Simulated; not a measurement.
# The iodine atom (doublet): density functionals in def2-SVPD

Aim: run the iodine atom (doublet) with a set of functionals in one basis and compare levels, spin and time.

Computed with an electronic-structure code, Gaussian basis. Level: def2-SVPD, all electrons in the functionals, frozen cores in the correlation of double hybrids and RPA.

Plan: SPW92, PBE, BLYP, revPBE, r2SCAN, B97M-V, PBE0, B3LYP, r2SCANh, r2SCAN0, BHLYP, CAM-B3LYP, wB97X-V, wB97M-V, HSE06, B2PLYP, PBE-QIDH.

1 further run of the same task is left out (it didn't finish).

### 1 The atom

A free atom, in its lowest state of this spin that the program finds. No spin-orbit coupling is included. Elements past krypton take def2 core potentials.

1 atom, charge 0, spin multiplicity 2.

No dispersion term is added; B97M-V, wB97X-V, wB97M-V hold VV10 nonlocal correlation. B3LYP takes the VWN-RPA correlation. HSE06 is the plane-wave form.

### 2 SPW92 (unrestricted)

Input file in.yaml:

```yaml
crystal:
  periodic: [false, false, false]
  atoms:
    - {symbol: I, position_ang: [0.000000, 0.000000, 0.000000]}
basis:
  gaussian: {orbitals: def2-SVPD}
magnetization: {spin_polarized: true, initial_magnetization: 1}
hamiltonian: {xc: {name: SPW92}}
```

The run is started by

```sh
dft run in.yaml --threads 1 --pin off --events-out ev --progress --plain --max-ram 2393MiB
```

Output:

```text
Functional definition: SPW92
  name "SPW92"
  cite "Dirac, Proc. Camb. Phil. Soc. 26, 376 (1930) doi:10.1017/S0305004100016108"
  cite "Slater, Phys. Rev. 81, 385 (1951) doi:10.1103/PhysRev.81.385"
  cite "Perdew & Wang, Phys. Rev. B 45, 13244 (1992) doi:10.1103/PhysRevB.45.13244"
  exchange = slater_x
  correlation = pw_c
357 factors; their error is unknown
mean field evaluation 1: about -8088.2605 eV, gradient 2.7e0 eV
mean field evaluation 2: about -8088.2076 eV, gradient 3.8e0 eV
mean field evaluation 4: about -8088.2784 eV, gradient 2.2e0 eV
mean field evaluation 8: about -8088.2782 eV, gradient 2.2e0 eV
mean field evaluation 16: about -8088.3147 eV, gradient 2.7e-2 eV
mean field evaluation 32: about -8088.2150 eV, gradient 3.3e0 eV
mean field -8088.31475151 eV, -297.2400846615 hartree, gradient 3.0e-5 eV, S^2 0.750594; 2 other end points of the search recorded, 0 dependent functions left out
reference -8088.31479265 eV, -297.2400861731 hartree; 13, 12 occupied and 22, 23 virtual orbitals, 357 factors
Total energy: -8088.31479265 eV, -297.2400861731 hartree
```

Run time: 0.63 s. Hardware: 1 thread of Intel Xeon 6975P-C, shared host.

From the report: ⟨S²⟩ of the determinant 0.751 (pure doublet: 0.75).

### 3 PBE (unrestricted)

in.yaml, as its differences from that of step 2:

```diff
@@ -7,2 +7,3 @@
 magnetization: {spin_polarized: true, initial_magnetization: 1}
-hamiltonian: {xc: {name: SPW92}}
+hamiltonian: {xc: {name: PBE}}
+output: {orbitals: {seedname: orbitals}}
```

Same command.

Output:

```text
Functional definition: PBE
  name "PBE"
  cite "Perdew, Burke & Ernzerhof, Phys. Rev. Lett. 77, 3865 (1996) doi:10.1103/PhysRevLett.77.3865"
  parent pbe
  parameter kappa = 0.804
  parameter beta = 0.06672455060314922
  exchange = pbe_x(kappa = kappa, mu = beta*pi^2/3)
  correlation = pbe_c(beta = beta)
357 factors; their error is unknown
mean field evaluation 1: about -8099.6184 eV, gradient 2.6e0 eV
mean field evaluation 2: about -8099.5620 eV, gradient 3.8e0 eV
mean field evaluation 4: about -8099.6583 eV, gradient 1.5e0 eV
mean field evaluation 8: about -8099.6582 eV, gradient 1.5e0 eV
mean field evaluation 16: about -8099.6723 eV, gradient 6.0e-2 eV
mean field evaluation 32: about -8099.6724 eV, gradient 9.3e-5 eV
mean field -8099.67238790 eV, -297.6574701003 hartree, gradient 1.4e-5 eV, S^2 0.751190; 3 other end points of the search recorded, 0 dependent functions left out
reference -8099.67243128 eV, -297.6574716942 hartree; 13, 12 occupied and 22, 23 virtual orbitals, 357 factors
Total energy: -8099.67243128 eV, -297.6574716942 hartree
```

It took 0.96 s on 1 thread of Intel Xeon 6975P-C, shared host.

From the report: ⟨S²⟩ of the determinant 0.751 (pure doublet: 0.75).

### 4 BLYP (unrestricted)

in.yaml, as its differences from that of step 3:

```diff
@@ -7,3 +7,2 @@
 magnetization: {spin_polarized: true, initial_magnetization: 1}
-hamiltonian: {xc: {name: PBE}}
-output: {orbitals: {seedname: orbitals}}
+hamiltonian: {xc: {name: BLYP}}
```

The command is unchanged.

Output:

```text
Functional definition: BLYP
  name "BLYP"
  cite "Becke, Phys. Rev. A 38, 3098 (1988) doi:10.1103/PhysRevA.38.3098"
  cite "Lee, Yang & Parr, Phys. Rev. B 37, 785 (1988) doi:10.1103/PhysRevB.37.785"
  parameter beta = 0.0042
  parameter a = 0.04918
  parameter b = 0.132
  parameter c = 0.2533
  parameter d = 0.349
  exchange = b88_x(beta = beta)
  correlation = lyp_c(a = a, b = b, c = c, d = d)
357 factors; their error is unknown
mean field evaluation 1: about -8098.5911 eV, gradient 2.7e0 eV
mean field evaluation 2: about -8098.5357 eV, gradient 3.8e0 eV
mean field evaluation 4: about -8098.6075 eV, gradient 2.3e0 eV
mean field evaluation 8: about -8098.6074 eV, gradient 2.3e0 eV
mean field evaluation 16: about -8098.6469 eV, gradient 2.9e-2 eV
mean field evaluation 32: about -8098.6473 eV, gradient 5.8e-2 eV
mean field -8098.64693899 eV, -297.6197855477 hartree, gradient 5.0e-5 eV, S^2 0.750906; 2 other end points of the search recorded, 0 dependent functions left out
reference -8098.64716633 eV, -297.6197939023 hartree; 13, 12 occupied and 22, 23 virtual orbitals, 357 factors
Total energy: -8098.64716633 eV, -297.6197939023 hartree
```

Run time: 1 s. Hardware: 1 thread of Intel Xeon 6975P-C, shared host.

From the report: ⟨S²⟩ of the determinant 0.751 (pure doublet: 0.75).

### 5 revPBE (unrestricted)

in.yaml, as its differences from that of step 4:

```diff
@@ -7,2 +7,2 @@
 magnetization: {spin_polarized: true, initial_magnetization: 1}
-hamiltonian: {xc: {name: BLYP}}
+hamiltonian: {xc: {name: revPBE}}
```

The command is unchanged.

Output:

```text
Functional definition: revPBE
  name "revPBE"
  cite "Zhang & Yang, Phys. Rev. Lett. 80, 890 (1998) doi:10.1103/PhysRevLett.80.890"
  cite "Perdew, Burke & Ernzerhof, Phys. Rev. Lett. 77, 3865 (1996) doi:10.1103/PhysRevLett.77.3865"
  parameter kappa = 1.245
  parameter beta = 0.06672455060314922
  exchange = pbe_x(kappa = kappa, mu = beta*pi^2/3)
  correlation = pbe_c(beta = beta)
357 factors; their error is unknown
mean field evaluation 1: about -8101.1784 eV, gradient 2.6e0 eV
mean field evaluation 2: about -8101.1223 eV, gradient 3.8e0 eV
mean field evaluation 4: about -8101.2290 eV, gradient 1.0e0 eV
mean field evaluation 8: about -8101.2327 eV, gradient 1.3e-2 eV
mean field evaluation 16: about -8101.1323 eV, gradient 3.4e0 eV
mean field evaluation 32: about -8101.2327 eV, gradient 3.0e-6 eV
mean field -8101.23267578 eV, -297.7148096221 hartree, gradient 3.0e-6 eV, S^2 0.751415; 2 other end points of the search recorded, 0 dependent functions left out
reference -8101.23272961 eV, -297.7148116003 hartree; 13, 12 occupied and 22, 23 virtual orbitals, 357 factors
Total energy: -8101.23272961 eV, -297.7148116003 hartree
```

Wall time 0.79 s (1 thread of Intel Xeon 6975P-C, shared host).

From the report: ⟨S²⟩ of the determinant 0.751 (pure doublet: 0.75).

### 6 r2SCAN (unrestricted)

in.yaml, as its differences from that of step 5:

```diff
@@ -7,2 +7,2 @@
 magnetization: {spin_polarized: true, initial_magnetization: 1}
-hamiltonian: {xc: {name: revPBE}}
+hamiltonian: {xc: {name: r2SCAN}}
```

The command is unchanged.

Output:

```text
Functional definition: r2SCAN
  name "r2SCAN"
  cite "Furness, Kaplan, Ning, Perdew & Sun, J. Phys. Chem. Lett. 11, 8208 (2020) doi:10.1021/acs.jpclett.0c02405"
  cite "Furness, Kaplan, Ning, Perdew & Sun, J. Phys. Chem. Lett. 11, 9248 (2020) doi:10.1021/acs.jpclett.0c03077"
  parent r2scan
  parameter k0 = 0.174
  parameter k1 = 0.065
  parameter a1 = 4.9479
  exchange = r2scan_x(k0 = k0, k1 = k1, a1 = a1)
  correlation = r2scan_c
357 factors; their error is unknown
mean field evaluation 1: about -8103.1353 eV, gradient 2.7e0 eV
mean field evaluation 2: about -8103.1876 eV, gradient 1.2e0 eV
mean field evaluation 4: about -8103.1938 eV, gradient 2.7e-2 eV
mean field evaluation 8: about -8103.1884 eV, gradient 6.2e-4 eV
mean field evaluation 16: about -8103.1884 eV, gradient 1.2e-4 eV
mean field evaluation 32: about -8103.1888 eV, gradient 7.8e-2 eV
mean field -8103.18842855 eV, -297.7866822108 hartree, gradient 1.6e-5 eV, S^2 0.752706; 5 other end points of the search recorded, 0 dependent functions left out
reference -8103.18845095 eV, -297.7866830340 hartree; 13, 12 occupied and 22, 23 virtual orbitals, 357 factors
Total energy: -8103.18845095 eV, -297.7866830340 hartree
```

Wall time 2.2 s (1 thread of Intel Xeon 6975P-C, shared host).

From the report: ⟨S²⟩ of the determinant 0.753 (pure doublet: 0.75).

### 7 B97M-V (unrestricted)

in.yaml, as its differences from that of step 6:

```diff
@@ -7,2 +7,2 @@
 magnetization: {spin_polarized: true, initial_magnetization: 1}
-hamiltonian: {xc: {name: r2SCAN}}
+hamiltonian: {xc: {name: B97M-V}}
```

Launched as before.

Output (excerpt; [...] marks lines left out):

```text
Functional definition: B97M-V
  name "B97M-V"
  cite "Mardirossian & Head-Gordon, J. Chem. Phys. 142, 074111 (2015) doi:10.1063/1.4907719"
  cite "Becke, J. Chem. Phys. 107, 8554 (1997) doi:10.1063/1.475007"
  cite "Vydrov & Van Voorhis, J. Chem. Phys. 133, 244103 (2010) doi:10.1063/1.3521275"
  # Of w^i u^j: cxij and so on, Table III.
[...]
  gx(w, u) = cx00 + cx01*u + cx02*u^2 + (cx10 + cx11*u)*w
  gss(w, u) = css00 + css02*u^2 + css10*w + (css32*w^3 + css42*w^4)*u^2
  gos(w, u) = cos00 + cos01*u + cos03*u^3 + cos10*w + cos32*w^3*u^2
[...]
      + integral(e_c_pw_mod_opposite_spin*gos(b97_w_opposite, b97_u_opposite)) + vv10(b, c)
357 factors; their error is unknown
[...]
mean field -8099.70449688 eV, -297.6586500834 hartree, gradient 2.9e-5 eV, S^2 0.752431; 2 other end points of the search recorded, 0 dependent functions left out
reference -8099.70456291 eV, -297.6586525099 hartree; 13, 12 occupied and 22, 23 virtual orbitals, 357 factors
Total energy: -8099.70456291 eV, -297.6586525099 hartree
```

Wall time 3.1 s (1 thread of Intel Xeon 6975P-C, shared host).

From the report: ⟨S²⟩ of the determinant 0.752 (pure doublet: 0.75).

### 8 PBE0 (unrestricted)

in.yaml, as its differences from that of step 7:

```diff
@@ -7,2 +7,3 @@
 magnetization: {spin_polarized: true, initial_magnetization: 1}
-hamiltonian: {xc: {name: B97M-V}}
+hamiltonian: {xc: {name: PBE0}}
+output: {orbitals: {seedname: orbitals}}
```

Launched as before.

Output:

```text
Functional definition: PBE0
  name "PBE0"
  cite "Adamo & Barone, J. Chem. Phys. 110, 6158 (1999) doi:10.1063/1.478522"
  cite "Perdew, Burke & Ernzerhof, Phys. Rev. Lett. 77, 3865 (1996) doi:10.1103/PhysRevLett.77.3865"
  parent pbe
  parameter a = 0.25
  parameter kappa = 0.804
  parameter beta = 0.06672455060314922
  exchange = (1 - a)*pbe_x(kappa = kappa, mu = beta*pi^2/3) + a*exact_x
  correlation = pbe_c(beta = beta)
190 factors; integrals over basis functions are off by at most 1.6e-4 eV
mean field evaluation 1: about -8100.3921 eV, gradient 2.3e0 eV
mean field evaluation 2: about -8100.4310 eV, gradient 7.5e-1 eV
mean field evaluation 4: about -8100.4340 eV, gradient 3.3e-1 eV
mean field evaluation 8: about -8100.4344 eV, gradient 4.5e-4 eV
mean field -8100.43442547 eV, -297.6854744642 hartree, gradient 1.5e-5 eV, S^2 0.752049; 0 other end points of the search recorded, 0 dependent functions left out
reference -8100.43445887 eV, -297.6854756917 hartree; 13, 12 occupied and 22, 23 virtual orbitals, 190 factors
Total energy: -8100.43445887 eV, -297.6854756917 hartree
```

It took 0.67 s on 1 thread of Intel Xeon 6975P-C, shared host.

From the report: ⟨S²⟩ of the determinant 0.752 (pure doublet: 0.75).

### 9 B3LYP (unrestricted)

in.yaml, as its differences from that of step 8:

```diff
@@ -7,3 +7,2 @@
 magnetization: {spin_polarized: true, initial_magnetization: 1}
-hamiltonian: {xc: {name: PBE0}}
-output: {orbitals: {seedname: orbitals}}
+hamiltonian: {xc: {name: B3LYP}}
```

Launched as before.

Output (excerpt; [...] marks lines left out):

```text
Functional definition: B3LYP
  name "B3LYP"
  cite "Stephens, Devlin, Chabalowski & Frisch, J. Phys. Chem. 98, 11623 (1994) doi:10.1021/j100096a001"
  cite "Becke, Phys. Rev. A 38, 3098 (1988) doi:10.1103/PhysRevA.38.3098"
  cite "Lee, Yang & Parr, Phys. Rev. B 37, 785 (1988) doi:10.1103/PhysRevB.37.785"
  cite "Vosko, Wilk & Nusair, Can. J. Phys. 58, 1200 (1980) doi:10.1139/p80-159"
[...]
190 factors; integrals over basis functions are off by at most 1.6e-4 eV
[...]
mean field -8102.73921369 eV, -297.7701738693 hartree, gradient 7.2e-6 eV, S^2 0.751438; 1 other end points of the search recorded, 0 dependent functions left out
reference -8102.73939204 eV, -297.7701804234 hartree; 13, 12 occupied and 22, 23 virtual orbitals, 190 factors
Total energy: -8102.73939204 eV, -297.7701804234 hartree
```

Wall time 1.1 s (1 thread of Intel Xeon 6975P-C, shared host).

From the report: ⟨S²⟩ of the determinant 0.751 (pure doublet: 0.75).

[end of part 1 of 2]
